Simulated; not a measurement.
# Zr3O: altered inputs and their outcomes

The task, for Zr3O: alter the input in ways that users do by mistake, and trace each outcome to its cause.

The COD entry's cell or inner coordinates are ideal or old and differ from later refinements, so a difference from it is no clean test against experiment.

Program: an electronic-structure code. Level of theory: DFT PBE, scalar-relativistic, plane waves, PAW for the base; runs at other levels say so in their headings and inputs. These are calculated values, not measurements.

3 further runs of the same task are left out: 1 for a broken database entry, 1 that didn't finish, 1 set aside as unsound or not needed. Runs told in other sessions of the task aren't counted.

## 1. The structure to begin with

It takes space group P6_322 (No. 182, hexagonal). Conventional cell: a = 5.617 Å, b = 5.617 Å, c = 5.185 Å, α = 90.00°, β = 90.00°, γ = 120.00°. Around Zr (site symmetry 2) lie 2 O at 2.28 Å. Around O (site symmetry 32) lie 6 Zr at 2.28 Å.

As a file:

```
Zr O
1.0
     5.61720    0.00000    0.00000
    -2.80860    4.86464    0.00000
     0.00000    0.00000    5.18500
Zr O
6 2
Direct
  0.33330 0.00000 0.00000
  0.33330 0.33330 0.50000
  0.00000 0.33330 0.00000
  0.66670 0.00000 0.50000
  0.66670 0.66670 0.00000
  0.00000 0.66670 0.50000
  0.33333 0.66667 0.25000
  0.66667 0.33333 0.75000
```

Source of the structure: the Crystallography Open Database. It is taken as it stands there.

## 2. The base run, which the others are set against

input.yaml

```yaml
crystal:
  lattice:
    - [5.6172009101, 0.0, 0.0]
    - [-2.8086004551, 4.8646386863, 0.0]
    - [0.0, 0.0, 5.185]
  atoms:
    - { symbol: Zr, position: [0.3333, 0.0, 0.0] }
    - { symbol: Zr, position: [0.3333, 0.3333, 0.5] }
    - { symbol: Zr, position: [0.0, 0.3333, 0.0] }
    - { symbol: Zr, position: [0.6667, 0.0, 0.5] }
    - { symbol: Zr, position: [0.6667, 0.6667, 0.0] }
    - { symbol: Zr, position: [0.0, 0.6667, 0.5] }
    - { symbol: O, position: [0.3333333333, 0.6666666667, 0.25] }
    - { symbol: O, position: [0.6666666667, 0.3333333333, 0.75] }
basis:
  ecutwfc: 420
kpoints:
  mp_grid: { grid: [6, 6, 8] }
hamiltonian:
  xc: pbe
scf:
  occupations: { method: gaussian, width: 0.1 }
output:
  forces: true
  stress: true
  eigenvalues: true
  populations: true
  write_density: true
  write_potential: true
  elf: true
  volumetric_format: npy
```

Its results, from an earlier run: -3280.4986 eV/atom at zero smearing, pressure 1.87 GPa, largest force 0.465 eV/Å, no gap on the mesh, in 7 SCF cycles and 25 s.

Besides its fault, a trial may differ from the base in small things (no populations, a cap on cycles, a coarser mesh, a wider smearing) that keep it short.

## 3. Trial 1: the input is changed

input.yaml, as its differences from that of step 2:

```diff
@@ -15,3 +15,3 @@
 basis:
-  ecutwfc: 420
+  ecutwfc: 50
 kpoints:
@@ -22,2 +22,3 @@
   occupations: { method: gaussian, width: 0.1 }
+  max_iter: 57
 output:
@@ -26,6 +27 @@
   eigenvalues: true
-  populations: true
-  write_density: true
-  write_potential: true
-  elf: true
-  volumetric_format: npy
```

Launch:

```sh
> dft run input.yaml --threads 2 --pin off --max-ram 5120MiB --backend cpu --events-out ev --progress --plain --runs-dir out
```

Log (excerpt; [...] marks lines left out):

```text
Warning: basis.ecutwfc = 50 eV is below the records' recommended 420 eV, and the density's cutoff is lower with it unless basis.ecutrho_ratio is high enough to keep the records' density cutoff: compare with a run at a higher cutoff
Warning: RAYON_NUM_THREADS=2 ignored (pool sized by the plan → 2); use --threads N
[...]
Pseudopotentials: kind: paw
Pseudopotential: Zr, paw, valence charge 12, recommended cutoff 420 eV (normal), Zr.paw
Pseudopotential: O, paw, valence charge 6, recommended cutoff 420 eV (normal), O.paw
Functional definition: PBE
[...]
Crystal: 8 atoms, lattice volume = 141.684 Å³
Basis set: ecut = 50 eV, 107 PW (Γ), exchange–correlation on 30×30×24 points (8 copies of the dense FFT grid, shifted against one another)
Bands: 51, of which v1, the nominal top of the filled ones, is band 42 counted from 1 (41 counted from 0)
Symmetry: 12 space group operations
Space group: P6322 (ITA 182), of the structure as read, at distance tolerance 5.2e-5 Å
k-points: 35 of 288 (time reversal used)
[...]
SCF iter   1: F=—  HF=-25492.441629 eV  |F-HF|=—  |Δ(HF+E_count)|=         —  Δρ=6.38e-1  dr2=5.47e2  ethr=1.77e-3  ⟨swp⟩=1.0  Hψ=3988  notcnv=0
[...]
SCF iter  12: F=-25116.863617 eV  HF=-25116.863617 eV  |F-HF|=3.89e-9  |Δ(HF+E_count)|=   8.45e-8  Δρ=2.02e-6  dr2=6.72e-9  ethr=1.19e-10  ⟨swp⟩=3.2  Hψ=4081  notcnv=0
[...]
SCF converged after 12 iterations
Free energy (F): -25116.863617 eV
[...]
E sigma→0 (E₀):  -25116.852504 eV
Entropy (-TS):   -0.022226 eV (-2.778 meV/atom)
Fermi energy:    22.246260 eV
[...]
--- Forces (eV/Å), atoms counted from 1 ---
  atom   1  Zr     1.99653917     0.00000000     0.00000000
  atom   2  Zr     0.99826958     1.72905364     0.00000000
  atom   3  Zr    -0.99826958     1.72905364    -0.00000000
  atom   4  Zr    -1.99653917    -0.00000000    -0.00000000
  atom   5  Zr    -0.99826958    -1.72905364     0.00000000
  atom   6  Zr     0.99826958    -1.72905364     0.00000000
  atom   7  O     -0.00000000     0.00000000    -0.00000000
  atom   8  O      0.00000000     0.00000000     0.00000000
[...]
--- Stress (GPa, compression-positive) ---
    -1260.555417       0.000000      -0.000000
        0.000000   -1260.555417      -0.000000
        0.000000      -0.000000   -1258.587664
  P = ⅓ Tr σ = -1259.8995 GPa (-12598.995 kbar)
--- Band table (eV; the first three rows and the last of 35) ---
[...]
```

It took 4.7 s on 2 threads of Intel Xeon at 2.50GHz (Skylake/Cascade Lake), shared host; peak memory 0.32 GiB.

**Diagnosis.** The run finishes without an error. The fault is a cutoff meant in rydberg typed as eV. A bare number is read in eV; 1 Ry is 13.606 eV. It gives an energy at zero smearing 141 eV per atom above the sound run's, a pressure of -1259.9 GPa against 1.9 and a largest force of 2.00 eV/Å against 0.47. Remedy: a cutoff in eV, here the recommended one.

## 4. Trial 2

input.yaml, as its differences from that of step 2:

```diff
@@ -21,3 +21,3 @@
 scf:
-  occupations: { method: gaussian, width: 0.1 }
+  occupations: { method: fixed }
 output:
@@ -26,6 +26 @@
   eigenvalues: true
-  populations: true
-  write_density: true
-  write_potential: true
-  elf: true
-  volumetric_format: npy
```

Launch:

```sh
> dft run input.yaml --threads 2 --pin off --max-ram 5120MiB --backend cpu --events-out ev --progress --plain --runs-dir out
```

Log (excerpt; [...] marks lines left out):

```text
Warning: RAYON_NUM_THREADS=2 ignored (pool sized by the plan → 2); use --threads N
[...]
Pseudopotentials: kind: paw
Pseudopotential: Zr, paw, valence charge 12, recommended cutoff 420 eV (normal), Zr.paw
Pseudopotential: O, paw, valence charge 6, recommended cutoff 420 eV (normal), O.paw
Functional definition: PBE
[...]
Crystal: 8 atoms, lattice volume = 141.684 Å³
Basis set: ecut = 420 eV, 2777 PW (Γ), exchange–correlation on 80×80×72 points (8 copies of the dense FFT grid, shifted against one another)
Bands: 51, of which v1, the nominal top of the filled ones, is band 42 counted from 1 (41 counted from 0)
Symmetry: 12 space group operations
Space group: P6322 (ITA 182), of the structure as read, at distance tolerance 5.2e-5 Å
k-points: 35 of 288 (time reversal used)
[...]
SCF iter   1: F=—  HF=-26243.942999 eV  |F-HF|=—  |Δ(HF+E_count)|=         —  Δρ=8.24e-3  dr2=1.15e-1  ethr=1.77e-3  ⟨swp⟩=4.1  Hψ=6081  notcnv=0  defer=198
[...]
WARN: a fill by count may have filled part of one level: at k-index 0 the highest filled band, 15.600434 eV, and the lowest empty band, 15.600434 eV, stand 7.105e-15 eV apart, within the solve's uncertainty, 3.162e-4 eV. If they are one level, whatever splits it, however little, can move [...]
SCF converged after 7 iterations
Free energy (F): -26243.917791 eV
[...]
E sigma→0 (E₀):  -26243.917791 eV
Fermi energy:    15.600434 eV
[...]
--- Forces (eV/Å), atoms counted from 1 ---
  atom   1  Zr     0.39594315     0.00000000     0.00000000
  atom   2  Zr     0.19797158     0.34289683     0.00000000
  atom   3  Zr    -0.19797158     0.34289683     0.00000000
  atom   4  Zr    -0.39594315    -0.00000000     0.00000000
  atom   5  Zr    -0.19797158    -0.34289683    -0.00000000
  atom   6  Zr     0.19797158    -0.34289683     0.00000000
  atom   7  O      0.00000000    -0.00000000     0.00000000
  atom   8  O     -0.00000000    -0.00000000     0.00000000
[...]
--- Stress (GPa, compression-positive) ---
        1.800499      -0.000000      -0.000000
       -0.000000       1.800499      -0.000000
        0.000000      -0.000000       2.144814
  P = ⅓ Tr σ = 1.9153 GPa (19.153 kbar)
--- Band table (eV; the first three rows and the last of 35) ---
[...]
```

It took 24 s on 2 threads of Intel Xeon at 2.50GHz (Skylake/Cascade Lake), shared host; peak memory 0.51 GiB.

**Diagnosis.** The run finishes without an error. The fault is fixed occupations on a metal. Bands cross the Fermi level, so no fixed count of filled bands holds at every k-point. It gives an energy at zero smearing 8.92 meV per atom above the sound run's, a pressure of 1.9 GPa against 1.9 and a largest force of 0.40 eV/Å against 0.47. Remedy: a smearing.

## 5. Trial 3: the input is changed

input.yaml, as its differences from that of step 2:

```diff
@@ -20,2 +20,3 @@
   xc: pbe
+  hubbard: { sites: [{ species: O, l: f, u_eff: 4.0 }] }
 scf:
@@ -26,6 +27 @@
   eigenvalues: true
-  populations: true
-  write_density: true
-  write_potential: true
-  elf: true
-  volumetric_format: npy
```

Launch:

```sh
> dft run input.yaml --threads 2 --pin off --max-ram 5120MiB --backend cpu --events-out ev --progress --plain --runs-dir out
```

Log:

```text
Error: inconsistent input (hamiltonian.hubbard.sites[].l, hamiltonian.hubbard.sites[].shell): the file of O doesn't list 4f, and it can't be added: PBE doesn't bind the shell 4f of the free atom, whose level lies at +1.15 eV. Type an atom or ion with it (hamiltonian.pseudopotentials.projection_atoms), take another file or name another shell
```

Wall time 0.23 s (2 threads of Intel Xeon at 2.50GHz (Skylake/Cascade Lake), shared host); peak memory 0.089 GiB.

What went wrong: The input was turned down. The fault is a Hubbard U on a shell that the atom lacks. The term needs an orbital to project on. The cure is the entry removed.

## 6. Trial 4: the input is changed

input.yaml, as its differences from that of step 2:

```diff
@@ -19,3 +19,3 @@
 hamiltonian:
-  xc: pbe
+  xc: gga
 scf:
@@ -26,6 +26 @@
   eigenvalues: true
-  populations: true
-  write_density: true
-  write_potential: true
-  elf: true
-  volumetric_format: npy
```

Launch:

```sh
> dft run input.yaml --threads 2 --pin off --max-ram 5120MiB --backend cpu --events-out ev --progress --plain --runs-dir out
```

Log:

```text
Error: YAML parse error: error: line 20 column 7: hamiltonian.xc: unknown variant `gga`, expected one of `lda`, `lda-pw`, `pw92`, `pbe`, `pbesol`, `rpbe`, `revpbe`, `blyp`, `pbe0`, `revpbe0`, `b3lyp`, `b3lyp5`, `hse06`, `wpbeh`, `hiss`, `lc_wpbe`, `cam_b3lyp`, `hf`, `r2scan`, `r2scanh`, `r2scan0`, `r2scan50`
  --> <input>:20:7
   |
18 |   mp_grid: { grid: [6, 6, 8] }
19 | hamiltonian:
20 |   xc: gga
   |       ^ hamiltonian.xc: unknown variant `gga`, expected one of `lda`, `lda-pw`, `pw92`, `pbe`, `pbesol`, `rpbe`, `revpbe`, `blyp`, `pbe0`, `revpbe0`, `b3lyp`, `b3lyp5`, `hse06`, `wpbeh`, `hiss`, `lc_wpbe`, `cam_b3lyp`, `hf`, `r2scan`, `r2scanh`, `r2scan0`, `r2scan50`
21 | scf:
22 |   occupations: { method: gaussian, width: 0.1 }
   |
```

Run time: 0.05 s. Hardware: 2 threads of Intel Xeon at 2.50GHz (Skylake/Cascade Lake), shared host; peak memory 0.026 GiB.

What went wrong: The input was turned down. The fault is a functional's name that the program doesn't know. The name isn't in the program's list. The cure is a listed name.

## 7. Trial 5

input.yaml, as its differences from that of step 2:

```diff
@@ -2,5 +2,5 @@
   lattice:
-    - [5.6172009101, 0.0, 0.0]
-    - [-2.8086004551, 4.8646386863, 0.0]
-    - [0.0, 0.0, 5.185]
+    - [2.972493526, 0.0, 0.0]
+    - [-1.486246763, 2.5742549061, 0.0]
+    - [0.0, 0.0, 2.743782745]
   atoms:
@@ -22,2 +22,3 @@
   occupations: { method: gaussian, width: 0.1 }
+  max_iter: 80
 output:
@@ -26,6 +27 @@
   eigenvalues: true
-  populations: true
-  write_density: true
-  write_potential: true
-  elf: true
-  volumetric_format: npy
```

Launch:

```sh
> dft run input.yaml --threads 2 --pin off --max-ram 5120MiB --backend cpu --events-out ev --progress --plain --runs-dir out
```

Log (excerpt; [...] marks lines left out):

```text
Warning: RAYON_NUM_THREADS=2 ignored (pool sized by the plan → 2); use --threads N
[...]
Pseudopotentials: kind: paw
Pseudopotential: Zr, paw, valence charge 12, recommended cutoff 420 eV (normal), Zr.paw
Pseudopotential: O, paw, valence charge 6, recommended cutoff 420 eV (normal), O.paw
Functional definition: PBE
[...]
Crystal: 8 atoms, lattice volume = 20.995 Å³
Basis set: ecut = 420 eV, 405 PW (Γ), exchange–correlation on 40×40×40 points (8 copies of the dense FFT grid, shifted against one another)
Bands: 51, of which v1, the nominal top of the filled ones, is band 42 counted from 1 (41 counted from 0)
Symmetry: 12 space group operations
Space group: P6322 (ITA 182), of the structure as read, at distance tolerance 2.8e-5 Å
k-points: 35 of 288 (time reversal used)
[...]
SCF converged after 9 iterations
Free energy (F): -25428.360356 eV
[...]
E sigma→0 (E₀):  -25428.354273 eV
Entropy (-TS):   -0.012166 eV (-1.521 meV/atom)
Fermi energy:    100.871028 eV
[...]
--- Forces (eV/Å), atoms counted from 1 ---
  atom   1  Zr   -83.90351315     0.00000000     0.00000000
  atom   2  Zr   -41.95175658   -72.66257386     0.00000000
  atom   3  Zr    41.95175658   -72.66257386     0.00000000
  atom   4  Zr    83.90351315    -0.00000000    -0.00000000
  atom   5  Zr    41.95175658    72.66257386     0.00000000
  atom   6  Zr   -41.95175658    72.66257386     0.00000000
  atom   7  O     -0.00000000     0.00000000    -0.00000000
  atom   8  O     -0.00000000    -0.00000000     0.00000000
[...]
--- Stress (GPa, compression-positive) ---
    11519.343226      -0.000000      -0.000000
       -0.000000   11519.343226       0.000000
       -0.000000       0.000000   11604.318858
  P = ⅓ Tr σ = 11547.6684 GPa (115476.684 kbar)
--- Band table (eV; the first three rows and the last of 35) ---
[...]
```

It took 10 s on 2 threads of Intel Xeon at 2.50GHz (Skylake/Cascade Lake), shared host; peak memory 0.34 GiB.

What went wrong: The run ends without an error, yet its numbers are not those of the crystal and state that were meant. The fault is lattice vectors converted from bohr twice. Every length is 0.529 of its true value, so the cell is crushed to 15 % of its volume. It gives an energy at zero smearing 102 eV per atom above the sound run's, a pressure of 11547.7 GPa against 1.9 and a largest force of 83.90 eV/Å against 0.47. Remedy: the vectors in angstrom.

## 8. What came out

| quantity | value |
| --- | --- |
| trial 1 | a cutoff meant in rydberg typed as eV: converged, wrong result |
| trial 2 | fixed occupations on a metal: converged, wrong result |
| trial 3 | a Hubbard U on a shell that the atom lacks: refused |
| trial 4 | a functional's name that the program doesn't know: refused |
| trial 5 | lattice vectors converted from bohr twice: converged, wrong result |

**Reading.** Of the 5 altered inputs in this session: 2 refused and 3 finished with a wrong result. The settings are coarse, so take the values as rough. Where forces pass 15 eV/Å atoms stand far too close, the PAW spheres overlap strongly and those numbers are rough.
